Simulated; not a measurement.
# Na3Tl2Cl: one candidate of a structure search

The task: take a trial cell of Na3Tl2Cl to zero force and stress.

Program: an electronic-structure code. Level of theory: DFT PBE, scalar-relativistic, plane waves, PAW. These are calculated values, not measurements.

### 1 Starting point

It takes space group P6/mmm (No. 191, hexagonal). Conventional cell: a = 6.116 Å, b = 6.116 Å, c = 4.765 Å, α = 90.00°, β = 90.00°, γ = 120.00°. Na (site symmetry mmm) is surrounded by 4 Tl at 2.97 Å and 4 Na at 3.06 Å and 4 Cl at 3.88 Å. Around Tl (site symmetry -6m2) lie 6 Na at 2.97 Å and 3 Tl at 3.53 Å and 3 Cl at 3.53 Å. Cl (site symmetry 6/mmm) is surrounded by 6 Tl at 3.53 Å and 12 Na at 3.88 Å.

Structure file:

```cif
data_structure
_symmetry_space_group_name_H-M 'P6/mmm'
_symmetry_Int_Tables_number 191
_cell_length_a 6.1156
_cell_length_b 6.1156
_cell_length_c 4.7647
_cell_angle_alpha 90.000
_cell_angle_beta 90.000
_cell_angle_gamma 120.000
_cell_volume 154.33
loop_
_atom_site_label
_atom_site_type_symbol
_atom_site_symmetry_multiplicity
_atom_site_Wyckoff_symbol
_atom_site_fract_x
_atom_site_fract_y
_atom_site_fract_z
_atom_site_occupancy
Na1 Na 3 g 0.50000 0.00000 0.50000 1
Tl1 Tl 2 c 0.33333 0.66667 0.00000 1
Cl1 Cl 1 a 0.00000 0.00000 0.00000 1
```

The cell is invented: species swapped into a database cell of LaCu2Ni3 (P6/mmm, No. 191), with Cl on the La sites, Tl on the Cu sites and Na on the Ni sites. Its size is a rough estimate.

### 2 Probe: one point on a coarse mesh

input.yaml reads:

```yaml
crystal:
  lattice:
    - [6.1156259, 0.0, 0.0]
    - [-3.05781295, 5.29628739, 0.0]
    - [0.0, 0.0, 4.76471671]
  atoms:
    - { symbol: Na, position: [0.5, 0.0, 0.5] }
    - { symbol: Na, position: [0.0, 0.5, 0.5] }
    - { symbol: Na, position: [0.5, 0.5, 0.5] }
    - { symbol: Tl, position: [0.33333333, 0.66666667, 0.0] }
    - { symbol: Tl, position: [0.66666667, 0.33333333, 0.0] }
    - { symbol: Cl, position: [0.0, 0.0, 0.0] }
basis:
  ecutwfc: 420
kpoints:
  mp_grid: { grid: [3, 3, 4] }
hamiltonian:
  xc: pbe
scf:
  occupations: { method: gaussian, width: 0.1 }
  lower_state_search: "off"
output:
  forces: true
  stress: true
  eigenvalues: true
```

Launch:

```
dft run input.yaml --threads 1 --pin off --max-ram 2048MiB --backend cpu --events-out ev --progress --plain --runs-dir out
```

What it wrote, cut to the lines that bear on the results:

```text
[...]
SCF converged after 9 iterations
Free energy (F): -28427.486079 eV
[...]
E sigma→0 (E₀):  -28427.468965 eV
Entropy (-TS):   -0.034228 eV (-5.705 meV/atom)
Fermi energy:    6.340048 eV
[...]
--- Forces (eV/Å), atoms counted from 1 ---
  atom   1  Na     0.00000000    -0.00000000     0.00000000
  atom   2  Na     0.00000000    -0.00000000     0.00000000
  atom   3  Na     0.00000000     0.00000000     0.00000000
  atom   4  Tl    -0.00000000    -0.00000000     0.00000000
  atom   5  Tl    -0.00000000     0.00000000     0.00000000
  atom   6  Cl    -0.00000000    -0.00000000     0.00000000
[...]
--- Stress (GPa, compression-positive) ---
        4.586648       0.000000       0.000000
       -0.000000       4.586648       0.000000
        0.000000       0.000000       7.986365
  P = ⅓ Tr σ = 5.7199 GPa (57.199 kbar)
--- Band table (eV; the first three rows and the last of 9) ---
[...]
```

Run time: 2.9 s. Hardware: 1 thread of Arm Neoverse V2, shared host; peak memory 0.38 GiB.

The probe gives pressure 5.7 GPa, largest force 0.00 eV/Å, gap on this mesh none (metal). A cheap, loose relaxation comes first.

### 3 A loose first relaxation

Edit input.yaml of step 2 so:

```diff
@@ -25 +25,6 @@
   eigenvalues: true
+relax:
+  adjacent_minimum: "off"
+  f_tol: 0.04
+  max_steps: 70
+  cell: { stress_tol: 0.4 }
```

Launch:

```
dft run input.yaml --threads 1 --pin off --max-ram 2048MiB --backend cpu --events-out ev --progress --plain --runs-dir out
```

What it wrote:

```text
Warning: RAYON_NUM_THREADS=1 ignored (pool sized by the plan → 1); use --threads N
Engine: dft, aarch64-unknown-linux-gnu
Pseudopotentials: kind: paw
Pseudopotential: Na, paw, valence charge 9, recommended cutoff 420 eV (normal), Na.paw
Pseudopotential: Tl, paw, valence charge 13, recommended cutoff 420 eV (normal), Tl.paw
Pseudopotential: Cl, paw, valence charge 7, recommended cutoff 420 eV (normal), Cl.paw
Functional definition: PBE
  parameter kappa = 0.804
  parameter beta = 0.06672455060314922
  exchange = pbe_x(kappa = kappa, mu = beta*pi^2/3)
  correlation = pbe_c(beta = beta)
Crystal: 6 atoms, lattice volume = 154.330 Å³
Basis set: ecut = 420 eV, 2997 PW (Γ), exchange–correlation on 90×90×64 points (8 copies of the dense FFT grid, shifted against one another)
Bands: 36, of which v1, the nominal top of the filled ones, is band 30 counted from 1 (29 counted from 0)
Symmetry: 24 space group operations
Space group: P6/mmm (ITA 191), of the structure as read, at distance tolerance 5.4e-5 Å
k-points: 9 of 36
Non-local potential: Na, projectors of the file, l = 0: 3, l = 1: 2, l = 2: 1
Non-local potential: Tl, projectors of the file, l = 0: 2, l = 1: 2, l = 2: 2, l = 3: 1
Non-local potential: Cl, projectors of the file, l = 0: 2, l = 1: 2, l = 2: 2
PAW form: soft (Blöchl's): semilocal exchange-correlation on the pseudo side does not see the compensation charge
PAW one-centre angular grid: Na, 110 points (default); XC on 64 Gauss nodes
PAW one-centre angular grid: Tl, 590 points (default); XC on 64 Gauss nodes
PAW one-centre angular grid: Cl, 110 points (default); XC on 64 Gauss nodes
Initial density: superposition of atomic densities (neutral atoms: chi_scale 0, normalization atom), corrected by the library's trained network
Initial wavefunctions: pseudopotential atomic-orbital guess
Functional: x = pbe(κ = 0.804, μ = 0.2195149727645171), c = pbe(β = 0.06672455060314922)
SCF iter   1: F=—  HF=-28427.508074 eV  |F-HF|=—  |Δ(HF+E_count)|=         —  Δρ=4.22e-3  dr2=7.47e-2  ethr=1.77e-3  ⟨swp⟩=6.6  Hψ=1240  notcnv=0  defer=1
preconditioner: auto → LDOS  [insulator: Δε(μ)=0.117 eV  Ē_g=11.375 eV  σ=0.100 eV  W_gap=0.51  n_scr=26 (ndim 8)  ℏωp=17.9 eV  f_vac=0.070  D(μ)=4.53/eV (n_scr^D=26)  ε∞_Penn≈3.5  β→1.0]
SCF iter   2: F=—  HF=-28427.486336 eV  |F-HF|=—  |Δ(HF+E_count)|=   2.17e-2  Δρ=2.30e-3  dr2=8.23e-3  ethr=1.24e-4  ⟨swp⟩=2.0  Hψ=548  notcnv=0  defer=1
SCF iter   3: F=—  HF=-28427.486036 eV  |F-HF|=—  |Δ(HF+E_count)|=   3.00e-4  Δρ=9.52e-4  dr2=2.40e-3  ethr=1.37e-5  ⟨swp⟩=2.0  Hψ=471  notcnv=0  defer=1
SCF iter   4: F=—  HF=-28427.486033 eV  |F-HF|=—  |Δ(HF+E_count)|=   2.66e-6  Δρ=4.12e-4  dr2=7.67e-4  ethr=4.00e-6  ⟨swp⟩=2.0  Hψ=404  notcnv=0  defer=1
SCF iter   5: F=—  HF=-28427.485949 eV  |F-HF|=—  |Δ(HF+E_count)|=   8.46e-5  Δρ=1.69e-4  dr2=6.94e-5  ethr=1.28e-6  ⟨swp⟩=2.0  Hψ=381  notcnv=0  defer=1
SCF iter   6: F=—  HF=-28427.486081 eV  |F-HF|=—  |Δ(HF+E_count)|=   1.32e-4  Δρ=5.27e-5  dr2=1.09e-5  ethr=1.16e-7  ⟨swp⟩=2.0  Hψ=395  notcnv=0  defer=1
SCF iter   7: F=—  HF=-28427.486080 eV  |F-HF|=—  |Δ(HF+E_count)|=   1.10e-6  Δρ=2.04e-5  dr2=1.41e-6  ethr=1.81e-8  ⟨swp⟩=2.0  Hψ=381  notcnv=0  defer=1
SCF iter   8: F=—  HF=-28427.486079 eV  |F-HF|=—  |Δ(HF+E_count)|=   3.12e-7  Δρ=7.56e-6  dr2=1.99e-7  ethr=2.36e-9  ⟨swp⟩=2.0  Hψ=379  notcnv=0  defer=1
SCF iter   9: F=-28427.486079 eV  HF=-28427.486079 eV  |F-HF|=6.29e-9  |Δ(HF+E_count)|=   1.55e-8  Δρ=3.19e-6  dr2=1.21e-8  ethr=1.67e-10  ⟨swp⟩=8.0  Hψ=1180  notcnv=0
SCF 1 converged in 9 iterations: F = -28427.486079 eV  dr2 = 1.21e-8
relax step   1: F+E_penalty+E_count = -28427.48607932 eV  Δ(F+E_penalty+E_count) = +0.000e0 eV  max|allowed force component| = 8.327e-17 eV/Å  Δτ_max = 0.0000 Å  P = +5.720 GPa  Ω = 154.330 Å³  (9 SCF iters, dr2 threshold 1.00e-7 eV, accepted)
Crystal: 6 atoms, lattice volume = 169.772 Å³
Basis set: ecut = 420 eV, 3341 PW (Γ), exchange–correlation on 90×90×64 points (8 copies of the dense FFT grid, shifted against one another)
Initial density: handed on by an earlier stage of this run
Initial wavefunctions: those handed on with the density
iter 1 solved again at ethr=3.39e-4 eV; its pass at ethr=3.10e-3 eV (dr2=2.04e-1 eV) is discarded
SCF iter   1: F=—  HF=-28427.973007 eV  |F-HF|=—  |Δ(HF+E_count)|=         —  Δρ=5.91e-3  dr2=2.08e-1  ethr=3.39e-4  ⟨swp⟩=1.0  Hψ=1495  notcnv=0
preconditioner: auto → LDOS  [metal: Δε(μ)=0.089 eV  Ē_g=11.185 eV  σ=0.100 eV  W_gap=0.46  n_scr=26 (ndim 8)  ℏωp=17.1 eV  f_vac=0.092  D(μ)=6.68/eV (n_scr^D=58)  β→1.0]
SCF iter   2: F=—  HF=-28427.927520 eV  |F-HF|=—  |Δ(HF+E_count)|=   4.55e-2  Δρ=3.28e-3  dr2=4.42e-2  ethr=3.39e-4  ⟨swp⟩=2.0  Hψ=392  notcnv=0
SCF iter   3: F=—  HF=-28427.921175 eV  |F-HF|=—  |Δ(HF+E_count)|=   6.34e-3  Δρ=2.04e-3  dr2=1.28e-2  ethr=7.37e-5  ⟨swp⟩=2.4  Hψ=642  notcnv=0
SCF iter   4: F=—  HF=-28427.918134 eV  |F-HF|=—  |Δ(HF+E_count)|=   3.04e-3  Δρ=7.69e-4  dr2=1.25e-3  ethr=2.13e-5  ⟨swp⟩=2.0  Hψ=562  notcnv=0
SCF iter   5: F=—  HF=-28427.917884 eV  |F-HF|=—  |Δ(HF+E_count)|=   2.51e-4  Δρ=2.45e-4  dr2=2.65e-4  ethr=2.09e-6  ⟨swp⟩=2.0  Hψ=556  notcnv=0
SCF iter   6: F=—  HF=-28427.918106 eV  |F-HF|=—  |Δ(HF+E_count)|=   2.23e-4  Δρ=1.27e-4  dr2=5.74e-5  ethr=4.42e-7  ⟨swp⟩=2.0  Hψ=380  notcnv=0
SCF iter   7: F=—  HF=-28427.918105 eV  |F-HF|=—  |Δ(HF+E_count)|=   1.50e-6  Δρ=5.69e-5  dr2=7.85e-6  ethr=9.56e-8  ⟨swp⟩=2.0  Hψ=470  notcnv=0
SCF iter   8: F=—  HF=-28427.918106 eV  |F-HF|=—  |Δ(HF+E_count)|=   1.77e-6  Δρ=2.68e-5  dr2=1.06e-6  ethr=1.31e-8  ⟨swp⟩=2.0  Hψ=561  notcnv=0
SCF iter   9: F=-28427.918106 eV  HF=-28427.918106 eV  |F-HF|=4.21e-8  |Δ(HF+E_count)|=   2.24e-7  Δρ=5.89e-6  dr2=4.01e-8  ethr=1.00e-9  ⟨swp⟩=8.0  Hψ=1265  notcnv=0
SCF 2 converged in 9 iterations: F = -28427.918106 eV  dr2 = 4.01e-8
relax step   2: F+E_penalty+E_count = -28427.91810625 eV  Δ(F+E_penalty+E_count) = -4.320e-1 eV  max|allowed force component| = 9.830e-17 eV/Å  Δτ_max = 0.0000 Å  P = +2.724 GPa  Ω = 169.772 Å³  energy of the carried Pulay correction = -1.801e-3 eV  (9 SCF iters, dr2 threshold 6.00e-7 eV, accepted)
Crystal: 6 atoms, lattice volume = 186.684 Å³
Basis set: ecut = 420 eV, 3689 PW (Γ), exchange–correlation on 90×90×64 points (8 copies of the dense FFT grid, shifted against one another)
iter 1 solved again at ethr=3.76e-4 eV; its pass at ethr=3.10e-3 eV (dr2=2.26e-1 eV) is discarded
SCF iter   1: F=—  HF=-28428.162616 eV  |F-HF|=—  |Δ(HF+E_count)|=         —  Δρ=5.84e-3  dr2=2.30e-1  ethr=3.76e-4  ⟨swp⟩=1.0  Hψ=1504  notcnv=0
preconditioner: auto → LDOS  [metal: Δε(μ)=0.033 eV  Ē_g=10.954 eV  σ=0.100 eV  W_gap=0.18  n_scr=32 (ndim 8)  ℏωp=16.3 eV  f_vac=0.103  D(μ)=8.15/eV (n_scr^D=70)  β→1.0]
SCF iter   2: F=—  HF=-28428.113762 eV  |F-HF|=—  |Δ(HF+E_count)|=   4.89e-2  Δρ=3.27e-3  dr2=5.29e-2  ethr=3.76e-4  ⟨swp⟩=2.0  Hψ=387  notcnv=0
SCF iter   3: F=—  HF=-28428.105670 eV  |F-HF|=—  |Δ(HF+E_count)|=   8.09e-3  Δρ=1.97e-3  dr2=1.32e-2  ethr=8.81e-5  ⟨swp⟩=2.2  Hψ=661  notcnv=0
SCF iter   4: F=—  HF=-28428.102608 eV  |F-HF|=—  |Δ(HF+E_count)|=   3.06e-3  Δρ=8.20e-4  dr2=1.08e-3  ethr=2.20e-5  ⟨swp⟩=2.1  Hψ=595  notcnv=0
SCF iter   5: F=—  HF=-28428.102379 eV  |F-HF|=—  |Δ(HF+E_count)|=   2.29e-4  Δρ=2.02e-4  dr2=1.96e-4  ethr=1.81e-6  ⟨swp⟩=2.0  Hψ=587  notcnv=0
SCF iter   6: F=—  HF=-28428.102484 eV  |F-HF|=—  |Δ(HF+E_count)|=   1.05e-4  Δρ=8.86e-5  dr2=3.30e-5  ethr=3.26e-7  ⟨swp⟩=2.0  Hψ=381  notcnv=0
SCF iter   7: F=—  HF=-28428.102484 eV  |F-HF|=—  |Δ(HF+E_count)|=   4.20e-7  Δρ=3.59e-5  dr2=5.06e-6  ethr=5.50e-8  ⟨swp⟩=2.0  Hψ=381  notcnv=0
SCF iter   8: F=-28428.102485 eV  HF=-28428.102485 eV  |F-HF|=1.59e-8  |Δ(HF+E_count)|=   1.25e-6  Δρ=1.02e-5  dr2=1.95e-7  ethr=1.00e-9  ⟨swp⟩=6.8  Hψ=1340  notcnv=0
SCF 3 converged in 8 iterations: F = -28428.102485 eV  dr2 = 1.95e-7
relax step   3: F+E_penalty+E_count = -28428.10248544 eV  Δ(F+E_penalty+E_count) = -1.844e-1 eV  max|allowed force component| = 1.365e-16 eV/Å  Δτ_max = 0.0000 Å  P = +0.746 GPa  Ω = 186.684 Å³  energy of the carried Pulay correction = -3.588e-3 eV  (8 SCF iters, dr2 threshold 6.00e-7 eV, accepted)
Crystal: 6 atoms, lattice volume = 194.009 Å³
Basis set: ecut = 420 eV, 3749 PW (Γ), exchange–correlation on 90×90×64 points (8 copies of the dense FFT grid, shifted against one another)
iter 1 solved again at ethr=6.87e-5 eV; its pass at ethr=3.10e-3 eV (dr2=4.12e-2 eV) is discarded
SCF iter   1: F=—  HF=-28428.132391 eV  |F-HF|=—  |Δ(HF+E_count)|=         —  Δρ=2.44e-3  dr2=4.17e-2  ethr=6.87e-5  ⟨swp⟩=1.0  Hψ=1489  notcnv=0
preconditioner: auto → LDOS  [metal: Δε(μ)=0.038 eV  Ē_g=10.811 eV  σ=0.100 eV  W_gap=0.21  n_scr=32 (ndim 8)  ℏωp=16.0 eV  f_vac=0.102  D(μ)=8.21/eV (n_scr^D=70)  β→1.0]
SCF iter   2: F=—  HF=-28428.123932 eV  |F-HF|=—  |Δ(HF+E_count)|=   8.46e-3  Δρ=1.31e-3  dr2=9.13e-3  ethr=6.87e-5  ⟨swp⟩=1.9  Hψ=334  notcnv=0
SCF iter   3: F=—  HF=-28428.122517 eV  |F-HF|=—  |Δ(HF+E_count)|=   1.41e-3  Δρ=8.07e-4  dr2=2.10e-3  ethr=1.52e-5  ⟨swp⟩=2.9  Hψ=591  notcnv=0
SCF iter   4: F=—  HF=-28428.121990 eV  |F-HF|=—  |Δ(HF+E_count)|=   5.28e-4  Δρ=3.19e-4  dr2=1.54e-4  ethr=3.51e-6  ⟨swp⟩=2.0  Hψ=591  notcnv=0
SCF iter   5: F=—  HF=-28428.121967 eV  |F-HF|=—  |Δ(HF+E_count)|=   2.29e-5  Δρ=7.27e-5  dr2=2.44e-5  ethr=2.57e-7  ⟨swp⟩=2.0  Hψ=597  notcnv=0
SCF iter   6: F=—  HF=-28428.121972 eV  |F-HF|=—  |Δ(HF+E_count)|=   5.29e-6  Δρ=2.73e-5  dr2=3.27e-6  ethr=4.07e-8  ⟨swp⟩=2.0  Hψ=391  notcnv=0
SCF iter   7: F=-28428.121973 eV  HF=-28428.121973 eV  |F-HF|=6.41e-8  |Δ(HF+E_count)|=   3.87e-7  Δρ=1.12e-5  dr2=5.42e-7  ethr=1.00e-9  ⟨swp⟩=6.1  Hψ=1195  notcnv=0
SCF 4 converged in 7 iterations: F = -28428.121973 eV  dr2 = 5.42e-7
relax step   4: F+E_penalty+E_count = -28428.12197259 eV  Δ(F+E_penalty+E_count) = -1.949e-2 eV  max|allowed force component| = 3.971e-17 eV/Å  Δτ_max = 0.0000 Å  P = +0.138 GPa  Ω = 194.009 Å³  energy of the carried Pulay correction = -4.310e-3 eV  (7 SCF iters, dr2 threshold 6.00e-7 eV, accepted)
Basis set: ecut = 420 eV, 3749 PW (Γ), exchange–correlation on 90×90×72 points (8 copies of the dense FFT grid, shifted against one another)
Initial wavefunctions: pseudopotential atomic-orbital guess (no wavefunctions were taken with the density)
iter 1 solved again at ethr=2.80e-7 eV; its pass at ethr=3.10e-3 eV (dr2=1.68e-4 eV) is discarded
SCF iter   1: F=—  HF=-28428.114212 eV  |F-HF|=—  |Δ(HF+E_count)|=         —  Δρ=5.42e-4  dr2=4.96e-5  ethr=2.80e-7  ⟨swp⟩=3.3  Hψ=2070  notcnv=0
preconditioner: auto → LDOS  [metal: Δε(μ)=0.038 eV  Ē_g=10.780 eV  σ=0.100 eV  W_gap=0.21  n_scr=32 (ndim 8)  ℏωp=16.0 eV  f_vac=0.097  D(μ)=7.29/eV (n_scr^D=58)  β→1.0]
SCF iter   2: F=—  HF=-28428.129602 eV  |F-HF|=—  |Δ(HF+E_count)|=   1.54e-2  Δρ=1.15e-4  dr2=2.25e-5  ethr=8.27e-8  ⟨swp⟩=2.3  Hψ=603  notcnv=0
SCF iter   3: F=—  HF=-28428.129543 eV  |F-HF|=—  |Δ(HF+E_count)|=   5.89e-5  Δρ=4.10e-5  dr2=4.10e-6  ethr=3.75e-8  ⟨swp⟩=2.0  Hψ=587  notcnv=0
SCF iter   4: F=—  HF=-28428.129559 eV  |F-HF|=—  |Δ(HF+E_count)|=   1.65e-5  Δρ=1.66e-5  dr2=1.20e-6  ethr=6.84e-9  ⟨swp⟩=2.2  Hψ=526  notcnv=0
SCF iter   5: F=—  HF=-28428.129562 eV  |F-HF|=—  |Δ(HF+E_count)|=   2.22e-6  Δρ=6.19e-6  dr2=2.14e-7  ethr=2.00e-9  ⟨swp⟩=2.0  Hψ=568  notcnv=0
SCF iter   6: F=—  HF=-28428.129562 eV  |F-HF|=—  |Δ(HF+E_count)|=   2.38e-8  Δρ=2.43e-6  dr2=3.38e-8  ethr=3.56e-10  ⟨swp⟩=2.0  Hψ=490  notcnv=0
SCF iter   7: F=-28428.129562 eV  HF=-28428.129562 eV  |F-HF|=1.44e-9  |Δ(HF+E_count)|=   4.88e-9  Δρ=7.70e-7  dr2=2.95e-9  ethr=6.40e-12  ⟨swp⟩=3.1  Hψ=1188  notcnv=0
SCF 5 converged in 7 iterations: F = -28428.129562 eV  dr2 = 2.95e-9
relax step   5: F+E_penalty+E_count = -28428.12956167 eV  Δ(F+E_penalty+E_count) = -7.589e-3 eV  max|allowed force component| = 3.238e-17 eV/Å  Δτ_max = 0.0000 Å  P = +0.212 GPa  Ω = 194.009 Å³  stress off target by 2.65e-1 GPa  SCF on the basis re-selected at this cell (its energy is not comparable with the rows above)  (7 SCF iters)
basis re-selected at this cell: Δ(F+E_penalty+E_count) = -7.589e-3 eV, ΔP = +0.075 GPa vs the last step (what re-selecting the basis moved, of the pressure what is left beyond the Pulay correction that the steps carried, after the strain that the cell walked since its last selection, with what the two solves' SCF thresholds leave and, on support functions, any second-order correction that the steps lacked; it is no measure of the basis error at this ecutwfc). The dense FFT grid was sized anew with the basis: this SCF ran on 45×45×36 points, the steps before it on 45×45×32, so part of this shift can come from that change (see relax.cell in the input reference). This SCF's stress stands 2.65e-1 GPa from its target on what of the cell is left free (relax.cell.stress_tol is 4.00e-1 GPa) and its largest allowed force component is 3.24e-17 eV/Å (relax.f_tol is 4.00e-2 eV/Å): within both
SCF converged after 7 iterations
Free energy (F): -28428.129562 eV
Harris-Foulkes:  -28428.129562 eV  (|F-HF|=1.44e-9)
Internal energy: -28428.093153 eV  (E = F + TS)
E sigma→0 (E₀):  -28428.111357 eV
Entropy (-TS):   -0.036409 eV (-6.068 meV/atom)
Fermi energy:    4.315421 eV
--- Per-component energies (eV) ---
  E_band       = -814.871963
  E_kinetic    = 1187.683394
  E_local      = -6860.828017  (includes V_loc(G=0)·N_el)
  E_nonlocal   = 1008.168753
  E_hartree    = 2532.658889
  E_xc         = -683.312651
  E_vxc        = -553.553887  (∫ρ·V_xc dr)
  E_paw        = -21776.794645  (= ΣΔE_a)
  E_vpaw       = -661.659463  (= ΣTr[D̂ρ^β])
  E_aug_tail   = 0.000059  (compensation charges beyond the density's cutoff)
  E_ewald      = -3835.668934
  E_smearing   = -0.036409  (= −TS)
  E_closure    = -0.000000  (closes the sum)
  Σ components = -28428.129562   (vs F -28428.129562, Δ=0.00e0)
--- Forces (eV/Å), atoms counted from 1 ---
  atom   1  Na     0.00000000     0.00000000     0.00000000
  atom   2  Na     0.00000000     0.00000000     0.00000000
  atom   3  Na     0.00000000     0.00000000     0.00000000
  atom   4  Tl    -0.00000000    -0.00000000     0.00000000
  atom   5  Tl     0.00000000     0.00000000    -0.00000000
  atom   6  Cl    -0.00000000    -0.00000000     0.00000000
  max |Σ_I F_I| component: 4.63e-18 eV/Å
--- Stress (GPa, compression-positive) ---
        0.186264       0.000000       0.000000
       -0.000000       0.186264       0.000000
        0.000000       0.000000       0.264829
  P = ⅓ Tr σ = 0.2125 GPa (2.125 kbar)
--- Band table (eV; the first three rows and the last of 9) ---
  k-point 0: bands = ["-48.6045", "-48.5982", "-48.5982", "-20.5806", "-20.5659", "-20.5659", "-20.5227", "-20.5223", "-20.5093", "-20.5093", "-20.4832", "-20.4832", "-10.2347", "-7.4282", "-7.4174", "-7.4174", "-7.4144", "-7.4144", "-7.3559", "-7.3559", "-7.3376", "-7.3376", "-7.3335", "-2.9306", "-0.8387", "1.2290", "1.2290", "1.5006", "3.8445", "3.8445", "4.4862", "5.0970", "6.3353", "6.9556", "6.9556", "8.3540"]
  k-point 1: bands = ["-48.6045", "-48.5982", "-48.5982", "-20.5802", "-20.5660", "-20.5660", "-20.5230", "-20.5227", "-20.5093", "-20.5093", "-20.4832", "-20.4832", "-10.2315", "-7.4226", "-7.4226", "-7.4188", "-7.4135", "-7.4135", "-7.3559", "-7.3559", "-7.3376", "-7.3376", "-7.3277", "-2.7850", "-0.7612", "1.2361", "1.2522", "1.2522", "2.9577", "4.0517", "4.0517", "5.0590", "7.1423", "7.1423", "7.3104", "8.7556"]
  k-point 2: bands = ["-48.6045", "-48.5982", "-48.5982", "-20.5798", "-20.5660", "-20.5660", "-20.5237", "-20.5227", "-20.5093", "-20.5093", "-20.4832", "-20.4832", "-10.2283", "-7.4273", "-7.4273", "-7.4130", "-7.4130", "-7.4095", "-7.3559", "-7.3559", "-7.3376", "-7.3376", "-7.3220", "-2.6133", "-0.6756", "0.8936", "1.2759", "1.2759", "2.3824", "4.3066", "4.3066", "4.3450", "7.6563", "7.6563", "7.8837", "7.8837"]
  k-point 8: bands = ["-48.6013", "-48.6013", "-48.5982", "-20.5582", "-20.5504", "-20.5504", "-20.5257", "-20.5257", "-20.5165", "-20.5165", "-20.5094", "-20.4912", "-10.2227", "-7.4694", "-7.4362", "-7.4243", "-7.4243", "-7.3925", "-7.3925", "-7.3477", "-7.3185", "-7.3185", "-7.2655", "-1.9706", "-1.9706", "1.3081", "1.5511", "1.5511", "2.7510", "2.7510", "3.8170", "6.4139", "6.5282", "6.5282", "8.2516", "8.2516"]
--- Relaxed structure (4 steps of the walk, 4 accepted, 1 SCFs on fresh bases) ---
  F+E_penalty+E_count = -28428.12956167 eV   max|allowed force component| = 3.238e-17 eV/Å   (the final SCF, on the basis selected at the relaxed cell)
  cell:  # Å, volume = 194.0086 Å³
    - [6.502423768046562, 0.0, -1.4638849918340017e-33]
    - [-3.251211884023281, 5.631264169300053, 3.0139133599816387e-33]
    - [-1.1405205936063383e-33, 2.052937068491409e-33, 5.298340380963336]
  atoms:
    - { symbol: Na, position: [0.5, -1.775259214716764e-34, 0.49999999999999994] }
    - { symbol: Na, position: [-2.7755575615628914e-17, 0.49999999999999994, 0.49999999999999994] }
    - { symbol: Na, position: [0.5, 0.49999999999999994, 0.49999999999999994] }
    - { symbol: Tl, position: [0.3333333333333333, 0.6666666666666666, -8.552847072295026e-50] }
    - { symbol: Tl, position: [0.6666666666666665, 0.3333333333333333, -5.479167655689001e-50] }
    - { symbol: Cl, position: [-3.828613028505771e-35, -8.510133077660731e-35, 8.236092143148846e-84] }
```

Wall time 16 s (1 thread of Arm Neoverse V2, shared host); peak memory 0.43 GiB.

The steps of the relaxation:

| step | E - E(step 1) (eV/cell) | largest force component (eV/Å) | pressure (GPa) | volume (Å³) |
| --- | --- | --- | --- | --- |
| 1 | 0.0000 | 0.0000 | 5.72 | 154.33 |
| 2 | -0.4320 | 0.0000 | 2.72 | 169.77 |
| 3 | -0.6164 | 0.0000 | 0.75 | 186.68 |
| 4 | -0.6359 | 0.0000 | 0.14 | 194.01 |
| 5 | -0.6435 | 0.0000 | 0.21 | 194.01 |

Step 1 is the start. Step 5 repeats the geometry before it on a plane-wave basis chosen anew for that cell, so its energy need not be comparable with the rows above.

|  | before | after | change |
| --- | --- | --- | --- |
| a (Å) | 6.116 | 6.502 | +6.3 % |
| b (Å) | 6.116 | 6.502 | +6.3 % |
| c (Å) | 4.765 | 5.298 | +11.2 % |
| volume (Å³/atom) | 25.72 | 32.33 | +25.7 % |
| shortest distance (Å) | 2.965 | 3.247 | +9.5 % |
| space group (0.01 Å) | P6/mmm | P6/mmm | same |

Forces and stress were held to the start's 24 operations: a distortion of lower symmetry was not tested.

[end of part 1 of 2]
